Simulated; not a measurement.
# GaNH (quartet): wB97M-V, B2PLYP, RPA-PBE over vertical spin and charge gaps and displaced geometries, cc-pVDZ

Aim: run GaNH (quartet) with these functionals over vertical spin and charge gaps and displaced geometries, and hold them against the top wave-function level at the same points.

Computed with an electronic-structure code, Gaussian basis. Level: cc-pVDZ, all electrons in the functionals, frozen cores in the correlation of double hybrids and RPA.

Plan: wB97M-V, B2PLYP, RPA-PBE, at charge 0, quartet; charge 0, doublet; charge 0, sextet; charge 1, triplet; charge 1, quintet; displaced geometry v1; displaced geometry v2.

24 further runs of the same task are left out: 6 for a known fault of the program, 6 that didn't finish, 12 set aside as unsound or not needed. Runs told in other sessions of the task aren't counted.

### Step 1. The geometry

The geometry is a PBE0/def2-TZVP stationary point (not a proven minimum). No spin-orbit coupling is included. The filled d shell of Ga may be among the frozen orbitals whatever the setting's name suggests.

3 atoms, charge 0, spin multiplicity 4.

Atoms are counted from 1 here; the program's logs count them from 0.

Bond lengths: N1–Ga2 1.985 Å, Ga2–H3 1.616 Å. Angles: N1–Ga2–H3 112.7°.

No dispersion term is added; wB97M-V holds VV10 nonlocal correlation.

The geometry shown and the zero of energy belong to the point charge 0, quartet. The yardstick, UCCSDT(Q), and other wave-function levels (R restricted, U unrestricted, valence and pair active spaces) come from earlier runs.

### Step 2. wB97M-V, charge 0, quartet

Contents of in.yaml:

```yaml
crystal:
  periodic: [false, false, false]
  atoms:
    - {symbol: N, position_ang: [0.000000, 0.093904, 1.661900]}
    - {symbol: Ga, position_ang: [0.000000, -0.039184, -0.318801]}
    - {symbol: H, position_ang: [0.000000, 1.405604, -1.041722]}
basis:
  gaussian: {orbitals: cc-pVDZ}
magnetization: {spin_polarized: true, initial_magnetization: 3}
hamiltonian: {xc: {name: wB97M-V}}
output: {orbitals: {seedname: orbitals}}
```

Launch:

```console
$ dft run in.yaml --threads 1 --pin off --events-out ev --progress --plain --max-ram 2393MiB
```

Log, cut to the lines that bear on the results:

```text
Functional definition: wB97M-V
  name "wB97M-V"
  cite "Mardirossian & Head-Gordon, J. Chem. Phys. 144, 214110 (2016) doi:10.1063/1.4952647"
  cite "Becke, J. Chem. Phys. 107, 8554 (1997) doi:10.1063/1.475007"
  cite "Vydrov & Van Voorhis, J. Chem. Phys. 133, 244103 (2010) doi:10.1063/1.3521275"
  # Of w^i u^j: cxij and so on, Table III.
[...]
  gx(w, u) = 1 - cx + cx01*u + cx10*w
  gss(w, u) = css00 + css04*u^4 + css10*w + css20*w^2 + css43*w^4*u^3
  gos(w, u) = cos00 + cos10*w + (cos20 + cos21*u)*w^2 + (cos60 + cos61*u)*w^6
[...]
      + integral(e_c_pw_mod_opposite_spin*gos(b97_w_opposite, b97_u_opposite)) + vv10(b, c)
502 factors; integrals over basis functions are off by at most 8.7e-4 eV
132 factors; integrals over basis functions are off by at most 7.5e-6 eV
[...]
mean field -53875.30706707 eV, -1979.8810167200 hartree, gradient 5.7e-5 eV, S^2 3.765812; 1 other end points of the search recorded, 0 dependent functions left out
reference -53875.30710315 eV, -1979.8810180462 hartree; 21, 18 occupied and 25, 28 virtual orbitals, 502 factors
Total energy: -53875.30710315 eV, -1979.8810180462 hartree
```

Run time: 8 s. Hardware: 1 thread of Arm Neoverse V2, shared host.

From the report: ⟨S²⟩ of the determinant 3.766 (pure quartet: 3.75).

### Step 3. wB97M-V, charge 0, doublet

Changes to in.yaml since step 2:

```diff
@@ -8,3 +8,3 @@
   gaussian: {orbitals: cc-pVDZ}
-magnetization: {spin_polarized: true, initial_magnetization: 3}
+magnetization: {spin_polarized: true, initial_magnetization: 1}
 hamiltonian: {xc: {name: wB97M-V}}
```

The command is unchanged.

Log, cut to the lines that bear on the results:

```text
Functional definition: wB97M-V
  name "wB97M-V"
  cite "Mardirossian & Head-Gordon, J. Chem. Phys. 144, 214110 (2016) doi:10.1063/1.4952647"
  cite "Becke, J. Chem. Phys. 107, 8554 (1997) doi:10.1063/1.475007"
  cite "Vydrov & Van Voorhis, J. Chem. Phys. 133, 244103 (2010) doi:10.1063/1.3521275"
  # Of w^i u^j: cxij and so on, Table III.
[...]
  gx(w, u) = 1 - cx + cx01*u + cx10*w
  gss(w, u) = css00 + css04*u^4 + css10*w + css20*w^2 + css43*w^4*u^3
  gos(w, u) = cos00 + cos10*w + (cos20 + cos21*u)*w^2 + (cos60 + cos61*u)*w^6
[...]
      + integral(e_c_pw_mod_opposite_spin*gos(b97_w_opposite, b97_u_opposite)) + vv10(b, c)
502 factors; integrals over basis functions are off by at most 8.7e-4 eV
132 factors; integrals over basis functions are off by at most 7.5e-6 eV
[...]
mean field -53875.40679825 eV, -1979.8846817734 hartree, gradient 1.5e-5 eV, S^2 1.533793; 5 other end points of the search recorded, 0 dependent functions left out
reference -53875.40683478 eV, -1979.8846831157 hartree; 20, 19 occupied and 26, 27 virtual orbitals, 502 factors
Total energy: -53875.40683478 eV, -1979.8846831157 hartree
```

It took 20 s on 1 thread of Arm Neoverse V2, shared host.

From the report: ⟨S²⟩ of the determinant 1.534 (pure doublet: 0.75). The determinant of wB97M-V (⟨S²⟩ 1.53) is far from a pure spin state, so its energy mixes those of several spin states; that is harmless only where they are near-degenerate.

From charge 0, quartet: -9.6 kJ/mol.

### Step 4. wB97M-V, charge 0, sextet

Changes to in.yaml since step 3:

```diff
@@ -8,3 +8,3 @@
   gaussian: {orbitals: cc-pVDZ}
-magnetization: {spin_polarized: true, initial_magnetization: 1}
+magnetization: {spin_polarized: true, initial_magnetization: 5}
 hamiltonian: {xc: {name: wB97M-V}}
```

The command is unchanged.

Log, cut to the lines that bear on the results:

```text
Functional definition: wB97M-V
  name "wB97M-V"
  cite "Mardirossian & Head-Gordon, J. Chem. Phys. 144, 214110 (2016) doi:10.1063/1.4952647"
  cite "Becke, J. Chem. Phys. 107, 8554 (1997) doi:10.1063/1.475007"
  cite "Vydrov & Van Voorhis, J. Chem. Phys. 133, 244103 (2010) doi:10.1063/1.3521275"
  # Of w^i u^j: cxij and so on, Table III.
[...]
  gx(w, u) = 1 - cx + cx01*u + cx10*w
  gss(w, u) = css00 + css04*u^4 + css10*w + css20*w^2 + css43*w^4*u^3
  gos(w, u) = cos00 + cos10*w + (cos20 + cos21*u)*w^2 + (cos60 + cos61*u)*w^6
[...]
      + integral(e_c_pw_mod_opposite_spin*gos(b97_w_opposite, b97_u_opposite)) + vv10(b, c)
502 factors; integrals over basis functions are off by at most 8.7e-4 eV
132 factors; integrals over basis functions are off by at most 7.5e-6 eV
[...]
mean field -53871.38115814 eV, -1979.7367422280 hartree, gradient 5.9e-5 eV, S^2 8.761380; 0 other end points of the search recorded, 0 dependent functions left out
reference -53871.38119146 eV, -1979.7367434525 hartree; 22, 17 occupied and 24, 29 virtual orbitals, 502 factors
Total energy: -53871.38119146 eV, -1979.7367434525 hartree
```

Wall time 6.5 s (1 thread of Arm Neoverse V2, shared host).

From the report: ⟨S²⟩ of the determinant 8.761 (pure sextet: 8.75).

From charge 0, quartet: +378.8 kJ/mol.

### Step 5. wB97M-V, charge 1, triplet

Changes to in.yaml since step 4:

```diff
@@ -8,3 +8,4 @@
   gaussian: {orbitals: cc-pVDZ}
-magnetization: {spin_polarized: true, initial_magnetization: 5}
+total_charge: 1
+magnetization: {spin_polarized: true, initial_magnetization: 2}
 hamiltonian: {xc: {name: wB97M-V}}
```

The command is unchanged.

Log, cut to the lines that bear on the results:

```text
Functional definition: wB97M-V
  name "wB97M-V"
  cite "Mardirossian & Head-Gordon, J. Chem. Phys. 144, 214110 (2016) doi:10.1063/1.4952647"
  cite "Becke, J. Chem. Phys. 107, 8554 (1997) doi:10.1063/1.475007"
  cite "Vydrov & Van Voorhis, J. Chem. Phys. 133, 244103 (2010) doi:10.1063/1.3521275"
  # Of w^i u^j: cxij and so on, Table III.
[...]
  gx(w, u) = 1 - cx + cx01*u + cx10*w
  gss(w, u) = css00 + css04*u^4 + css10*w + css20*w^2 + css43*w^4*u^3
  gos(w, u) = cos00 + cos10*w + (cos20 + cos21*u)*w^2 + (cos60 + cos61*u)*w^6
[...]
      + integral(e_c_pw_mod_opposite_spin*gos(b97_w_opposite, b97_u_opposite)) + vv10(b, c)
502 factors; integrals over basis functions are off by at most 8.7e-4 eV
132 factors; integrals over basis functions are off by at most 7.5e-6 eV
[...]
mean field -53867.10675195 eV, -1979.5796606977 hartree, gradient 3.6e-5 eV, S^2 2.214844; 2 other end points of the search recorded, 0 dependent functions left out
reference -53867.10678951 eV, -1979.5796620782 hartree; 20, 18 occupied and 26, 28 virtual orbitals, 502 factors
Total energy: -53867.10678951 eV, -1979.5796620782 hartree
```

Run time: 7.5 s. Hardware: 1 thread of Arm Neoverse V2, shared host.

From the report: ⟨S²⟩ of the determinant 2.215 (pure triplet: 2.00).

From charge 0, quartet: +791.2 kJ/mol.

### Step 6. wB97M-V, charge 1, quintet

Changes to in.yaml since step 5:

```diff
@@ -9,3 +9,3 @@
 total_charge: 1
-magnetization: {spin_polarized: true, initial_magnetization: 2}
+magnetization: {spin_polarized: true, initial_magnetization: 4}
 hamiltonian: {xc: {name: wB97M-V}}
```

Launched as before.

Log, cut to the lines that bear on the results:

```text
Functional definition: wB97M-V
  name "wB97M-V"
  cite "Mardirossian & Head-Gordon, J. Chem. Phys. 144, 214110 (2016) doi:10.1063/1.4952647"
  cite "Becke, J. Chem. Phys. 107, 8554 (1997) doi:10.1063/1.475007"
  cite "Vydrov & Van Voorhis, J. Chem. Phys. 133, 244103 (2010) doi:10.1063/1.3521275"
  # Of w^i u^j: cxij and so on, Table III.
[...]
  gx(w, u) = 1 - cx + cx01*u + cx10*w
  gss(w, u) = css00 + css04*u^4 + css10*w + css20*w^2 + css43*w^4*u^3
  gos(w, u) = cos00 + cos10*w + (cos20 + cos21*u)*w^2 + (cos60 + cos61*u)*w^6
[...]
      + integral(e_c_pw_mod_opposite_spin*gos(b97_w_opposite, b97_u_opposite)) + vv10(b, c)
502 factors; integrals over basis functions are off by at most 8.7e-4 eV
132 factors; integrals over basis functions are off by at most 7.5e-6 eV
[...]
mean field -53865.61672554 eV, -1979.5249032372 hartree, gradient 3.2e-5 eV, S^2 6.015103; 0 other end points of the search recorded, 0 dependent functions left out
reference -53865.61675996 eV, -1979.5249045023 hartree; 21, 17 occupied and 25, 29 virtual orbitals, 502 factors
Total energy: -53865.61675996 eV, -1979.5249045023 hartree
```

Wall time 6 s (1 thread of Arm Neoverse V2, shared host).

From the report: ⟨S²⟩ of the determinant 6.015 (pure quintet: 6.00).

From charge 0, quartet: +935.0 kJ/mol.

### Step 7. wB97M-V, displaced geometry v1

Contents of in.yaml:

```yaml
crystal:
  periodic: [false, false, false]
  atoms:
    - {symbol: N, position_ang: [0.000125, 0.106673, 1.671717]}
    - {symbol: Ga, position_ang: [-0.000708, -0.042558, -0.320137]}
    - {symbol: H, position_ang: [0.047256, 1.461540, -1.085672]}
basis:
  gaussian: {orbitals: cc-pVDZ}
magnetization: {spin_polarized: true, initial_magnetization: 3}
hamiltonian: {xc: {name: wB97M-V}}
output: {orbitals: {seedname: orbitals}}
```

The command is unchanged.

Log, cut to the lines that bear on the results:

```text
Functional definition: wB97M-V
  name "wB97M-V"
  cite "Mardirossian & Head-Gordon, J. Chem. Phys. 144, 214110 (2016) doi:10.1063/1.4952647"
  cite "Becke, J. Chem. Phys. 107, 8554 (1997) doi:10.1063/1.475007"
  cite "Vydrov & Van Voorhis, J. Chem. Phys. 133, 244103 (2010) doi:10.1063/1.3521275"
  # Of w^i u^j: cxij and so on, Table III.
[...]
  gx(w, u) = 1 - cx + cx01*u + cx10*w
  gss(w, u) = css00 + css04*u^4 + css10*w + css20*w^2 + css43*w^4*u^3
  gos(w, u) = cos00 + cos10*w + (cos20 + cos21*u)*w^2 + (cos60 + cos61*u)*w^6
[...]
      + integral(e_c_pw_mod_opposite_spin*gos(b97_w_opposite, b97_u_opposite)) + vv10(b, c)
502 factors; integrals over basis functions are off by at most 9.6e-4 eV
132 factors; integrals over basis functions are off by at most 8.2e-6 eV
[...]
mean field -53875.28062132 eV, -1979.8800448566 hartree, gradient 7.1e-5 eV, S^2 3.767349; 1 other end points of the search recorded, 0 dependent functions left out
reference -53875.28065737 eV, -1979.8800461816 hartree; 21, 18 occupied and 25, 28 virtual orbitals, 502 factors
Total energy: -53875.28065737 eV, -1979.8800461816 hartree
```

Run time: 7.5 s. Hardware: 1 thread of Arm Neoverse V2, shared host.

From the report: ⟨S²⟩ of the determinant 3.767 (pure quartet: 3.75).

From charge 0, quartet: +2.6 kJ/mol.

### Step 8. wB97M-V, displaced geometry v2

Contents of in.yaml:

```yaml
crystal:
  periodic: [false, false, false]
  atoms:
    - {symbol: N, position_ang: [0.136710, 0.087300, 1.652320]}
    - {symbol: Ga, position_ang: [-0.028164, -0.037414, -0.316787]}
    - {symbol: H, position_ang: [0.048456, 1.374950, -1.047888]}
basis:
  gaussian: {orbitals: cc-pVDZ}
magnetization: {spin_polarized: true, initial_magnetization: 3}
hamiltonian: {xc: {name: wB97M-V}}
output: {forces: true, orbitals: {seedname: orbitals}}
```

The command is unchanged.

Log, cut to the lines that bear on the results:

```text
Functional definition: wB97M-V
  name "wB97M-V"
  cite "Mardirossian & Head-Gordon, J. Chem. Phys. 144, 214110 (2016) doi:10.1063/1.4952647"
  cite "Becke, J. Chem. Phys. 107, 8554 (1997) doi:10.1063/1.475007"
  cite "Vydrov & Van Voorhis, J. Chem. Phys. 133, 244103 (2010) doi:10.1063/1.3521275"
  # Of w^i u^j: cxij and so on, Table III.
[...]
  gx(w, u) = 1 - cx + cx01*u + cx10*w
  gss(w, u) = css00 + css04*u^4 + css10*w + css20*w^2 + css43*w^4*u^3
  gos(w, u) = cos00 + cos10*w + (cos20 + cos21*u)*w^2 + (cos60 + cos61*u)*w^6
[...]
      + integral(e_c_pw_mod_opposite_spin*gos(b97_w_opposite, b97_u_opposite)) + vv10(b, c)
502 factors; integrals over basis functions are off by at most 8.5e-4 eV
132 factors; integrals over basis functions are off by at most 7.2e-6 eV
[...]
mean field -53875.30244564 eV, -1979.8808468857 hartree, gradient 5.3e-5 eV, S^2 3.765207; 1 other end points of the search recorded, 0 dependent functions left out
[...]
reference -53875.30248173 eV, -1979.8808482118 hartree; 21, 18 occupied and 25, 28 virtual orbitals, 502 factors
Total energy: -53875.30248173 eV, -1979.8808482118 hartree
Atom 0 at     0.136710     0.087300     1.652320 Å, force     0.023332     0.059035     0.228360 eV/Å
Atom 1 at    -0.028164    -0.037414    -0.316787 Å, force    -0.041609    -0.306878    -0.162209 eV/Å
Atom 2 at     0.048456     1.374950    -1.047888 Å, force     0.018277     0.247843    -0.066151 eV/Å
Dipole moment:    -0.028629    -0.094230    -0.253705 e Å
```

Wall time 8.5 s (1 thread of Arm Neoverse V2, shared host).

From the report: ⟨S²⟩ of the determinant 3.765 (pure quartet: 3.75).

From charge 0, quartet: +0.4 kJ/mol.

### Step 9. B2PLYP, charge 0, quartet

Contents of in.yaml:

```yaml
crystal:
  periodic: [false, false, false]
  atoms:
    - {symbol: N, position_ang: [0.000000, 0.093904, 1.661900]}
    - {symbol: Ga, position_ang: [0.000000, -0.039184, -0.318801]}
    - {symbol: H, position_ang: [0.000000, 1.405604, -1.041722]}
basis:
  gaussian: {orbitals: cc-pVDZ}
magnetization: {spin_polarized: true, initial_magnetization: 3}
hamiltonian: {xc: {name: B2PLYP}}
correlation: {electrons: outside_noble_gas}
```

The command is unchanged.

Log, cut to the lines that bear on the results:

```text
Functional definition: B2PLYP
  name "B2PLYP"
  cite "Grimme, J. Chem. Phys. 124, 034108 (2006) doi:10.1063/1.2148954"
  cite "Becke, Phys. Rev. A 38, 3098 (1988) doi:10.1103/PhysRevA.38.3098"
  cite "Lee, Yang & Parr, Phys. Rev. B 37, 785 (1988) doi:10.1103/PhysRevB.37.785"
[...]
502 factors; integrals over basis functions are off by at most 8.7e-4 eV
[...]
mean field -53864.63183081 eV, -1979.4887090235 hartree, gradient 9.6e-6 eV, S^2 3.772388; 2 other end points of the search recorded, 0 dependent functions left out
15 core orbitals not correlated: weight in the atoms' cores, before any rotation towards them, 0.934 or more for the frozen orbitals, at most 0.077 for the correlated occupied ones
reference -53864.63194978 eV, -1979.4887133954 hartree; 6, 3 occupied and 25, 28 virtual orbitals, 502 factors
second order -4.88499016 eV of doubles, -0.00000000 eV of singles
Total energy: -53865.95089712 eV, -1979.5371838163 hartree
```

It took 1.8 s on 1 thread of Arm Neoverse V2, shared host.

From the report: ⟨S²⟩ of the determinant 3.772 (pure quartet: 3.75).

### Step 10. B2PLYP, charge 0, doublet

Changes to in.yaml since step 9:

```diff
@@ -8,3 +8,3 @@
   gaussian: {orbitals: cc-pVDZ}
-magnetization: {spin_polarized: true, initial_magnetization: 3}
+magnetization: {spin_polarized: true, initial_magnetization: 1}
 hamiltonian: {xc: {name: B2PLYP}}
```

The command is unchanged.

Log, cut to the lines that bear on the results:

```text
Functional definition: B2PLYP
  name "B2PLYP"
  cite "Grimme, J. Chem. Phys. 124, 034108 (2006) doi:10.1063/1.2148954"
  cite "Becke, Phys. Rev. A 38, 3098 (1988) doi:10.1103/PhysRevA.38.3098"
  cite "Lee, Yang & Parr, Phys. Rev. B 37, 785 (1988) doi:10.1103/PhysRevB.37.785"
[...]
502 factors; integrals over basis functions are off by at most 8.7e-4 eV
[...]
mean field -53864.66893565 eV, -1979.4900726011 hartree, gradient 1.8e-6 eV, S^2 1.627442; 13 other end points of the search recorded, 0 dependent functions left out
15 core orbitals not correlated: weight in the atoms' cores, before any rotation towards them, 0.970 or more for the frozen orbitals, at most 0.043 for the correlated occupied ones
reference -53864.66905607 eV, -1979.4900770265 hartree; 5, 4 occupied and 26, 27 virtual orbitals, 502 factors
second order -5.11576477 eV of doubles, -0.00000000 eV of singles
Total energy: -53866.05031256 eV, -1979.5408372661 hartree
```

Wall time 9.5 s (1 thread of Arm Neoverse V2, shared host).

From the report: ⟨S²⟩ of the determinant 1.627 (pure doublet: 0.75). The determinant of B2PLYP (⟨S²⟩ 1.63) is far from a pure spin state, so its energy mixes those of several spin states; that is harmless only where they are near-degenerate.

From charge 0, quartet: -9.6 kJ/mol.

### Step 11. B2PLYP, charge 0, sextet

Changes to in.yaml since step 10:

```diff
@@ -8,3 +8,3 @@
   gaussian: {orbitals: cc-pVDZ}
-magnetization: {spin_polarized: true, initial_magnetization: 1}
+magnetization: {spin_polarized: true, initial_magnetization: 5}
 hamiltonian: {xc: {name: B2PLYP}}
```

Same command.

Log, cut to the lines that bear on the results:

```text
Functional definition: B2PLYP
  name "B2PLYP"
  cite "Grimme, J. Chem. Phys. 124, 034108 (2006) doi:10.1063/1.2148954"
  cite "Becke, Phys. Rev. A 38, 3098 (1988) doi:10.1103/PhysRevA.38.3098"
  cite "Lee, Yang & Parr, Phys. Rev. B 37, 785 (1988) doi:10.1103/PhysRevB.37.785"
[...]
502 factors; integrals over basis functions are off by at most 8.7e-4 eV
[...]
mean field -53861.03562837 eV, -1979.3565510213 hartree, gradient 5.7e-6 eV, S^2 8.768159; 0 other end points of the search recorded, 0 dependent functions left out
15 core orbitals not correlated, not the lowest: weight in the atoms' cores, before any rotation towards them, 0.770 or more for the frozen orbitals, at most 0.242 for the correlated occupied ones
reference -53861.03575062 eV, -1979.3565555141 hartree; 7, 2 occupied and 24, 29 virtual orbitals, 502 factors
second order -3.95300400 eV of doubles, -0.00000000 eV of singles
Total energy: -53862.10306170 eV, -1979.3957784728 hartree
```

Wall time 1.4 s (1 thread of Arm Neoverse V2, shared host).

From the report: ⟨S²⟩ of the determinant 8.768 (pure sextet: 8.75).

From charge 0, quartet: +371.3 kJ/mol.

### Step 12. B2PLYP, charge 1, triplet

Changes to in.yaml since step 11:

```diff
@@ -8,3 +8,4 @@
   gaussian: {orbitals: cc-pVDZ}
-magnetization: {spin_polarized: true, initial_magnetization: 5}
+total_charge: 1
+magnetization: {spin_polarized: true, initial_magnetization: 2}
 hamiltonian: {xc: {name: B2PLYP}}
```

Same command.

Log, cut to the lines that bear on the results:

```text
Functional definition: B2PLYP
  name "B2PLYP"
  cite "Grimme, J. Chem. Phys. 124, 034108 (2006) doi:10.1063/1.2148954"
  cite "Becke, Phys. Rev. A 38, 3098 (1988) doi:10.1103/PhysRevA.38.3098"
  cite "Lee, Yang & Parr, Phys. Rev. B 37, 785 (1988) doi:10.1103/PhysRevB.37.785"
[...]
502 factors; integrals over basis functions are off by at most 8.7e-4 eV
[...]
mean field -53856.59718758 eV, -1979.1934413309 hartree, gradient 6.6e-6 eV, S^2 2.416067; 0 other end points of the search recorded, 0 dependent functions left out
15 core orbitals not correlated: weight in the atoms' cores, before any rotation towards them, 0.935 or more for the frozen orbitals, at most 0.071 for the correlated occupied ones
reference -53856.59730408 eV, -1979.1934456121 hartree; 5, 3 occupied and 26, 28 virtual orbitals, 502 factors
second order -4.49433670 eV of doubles, -0.00000000 eV of singles
Total energy: -53857.81077499 eV, -1979.2380398455 hartree
```

Wall time 2 s (1 thread of Arm Neoverse V2, shared host).

From the report: ⟨S²⟩ of the determinant 2.416 (pure triplet: 2.00).

From charge 0, quartet: +785.4 kJ/mol.

### Step 13. B2PLYP, charge 1, quintet

Changes to in.yaml since step 12:

```diff
@@ -9,3 +9,3 @@
 total_charge: 1
-magnetization: {spin_polarized: true, initial_magnetization: 2}
+magnetization: {spin_polarized: true, initial_magnetization: 4}
 hamiltonian: {xc: {name: B2PLYP}}
```

Launched as before.

Log, cut to the lines that bear on the results:

```text
Functional definition: B2PLYP
  name "B2PLYP"
  cite "Grimme, J. Chem. Phys. 124, 034108 (2006) doi:10.1063/1.2148954"
  cite "Becke, Phys. Rev. A 38, 3098 (1988) doi:10.1103/PhysRevA.38.3098"
  cite "Lee, Yang & Parr, Phys. Rev. B 37, 785 (1988) doi:10.1103/PhysRevB.37.785"
[...]
502 factors; integrals over basis functions are off by at most 8.7e-4 eV
[...]
mean field -53855.42591340 eV, -1979.1503977986 hartree, gradient 3.9e-6 eV, S^2 6.025350; 0 other end points of the search recorded, 0 dependent functions left out
15 core orbitals not correlated: weight in the atoms' cores, before any rotation towards them, 0.643 or more for the frozen orbitals, at most 0.357 for the correlated occupied ones
reference -53855.42602897 eV, -1979.1504020458 hartree; 6, 2 occupied and 25, 29 virtual orbitals, 502 factors
second order -3.61084653 eV of doubles, -0.00000000 eV of singles
Total energy: -53856.40095753 eV, -1979.1862300096 hartree
```

It took 1.3 s on 1 thread of Arm Neoverse V2, shared host.

From the report: ⟨S²⟩ of the determinant 6.025 (pure quintet: 6.00).

From charge 0, quartet: +921.4 kJ/mol.

(Continued in part 2 of 2.)
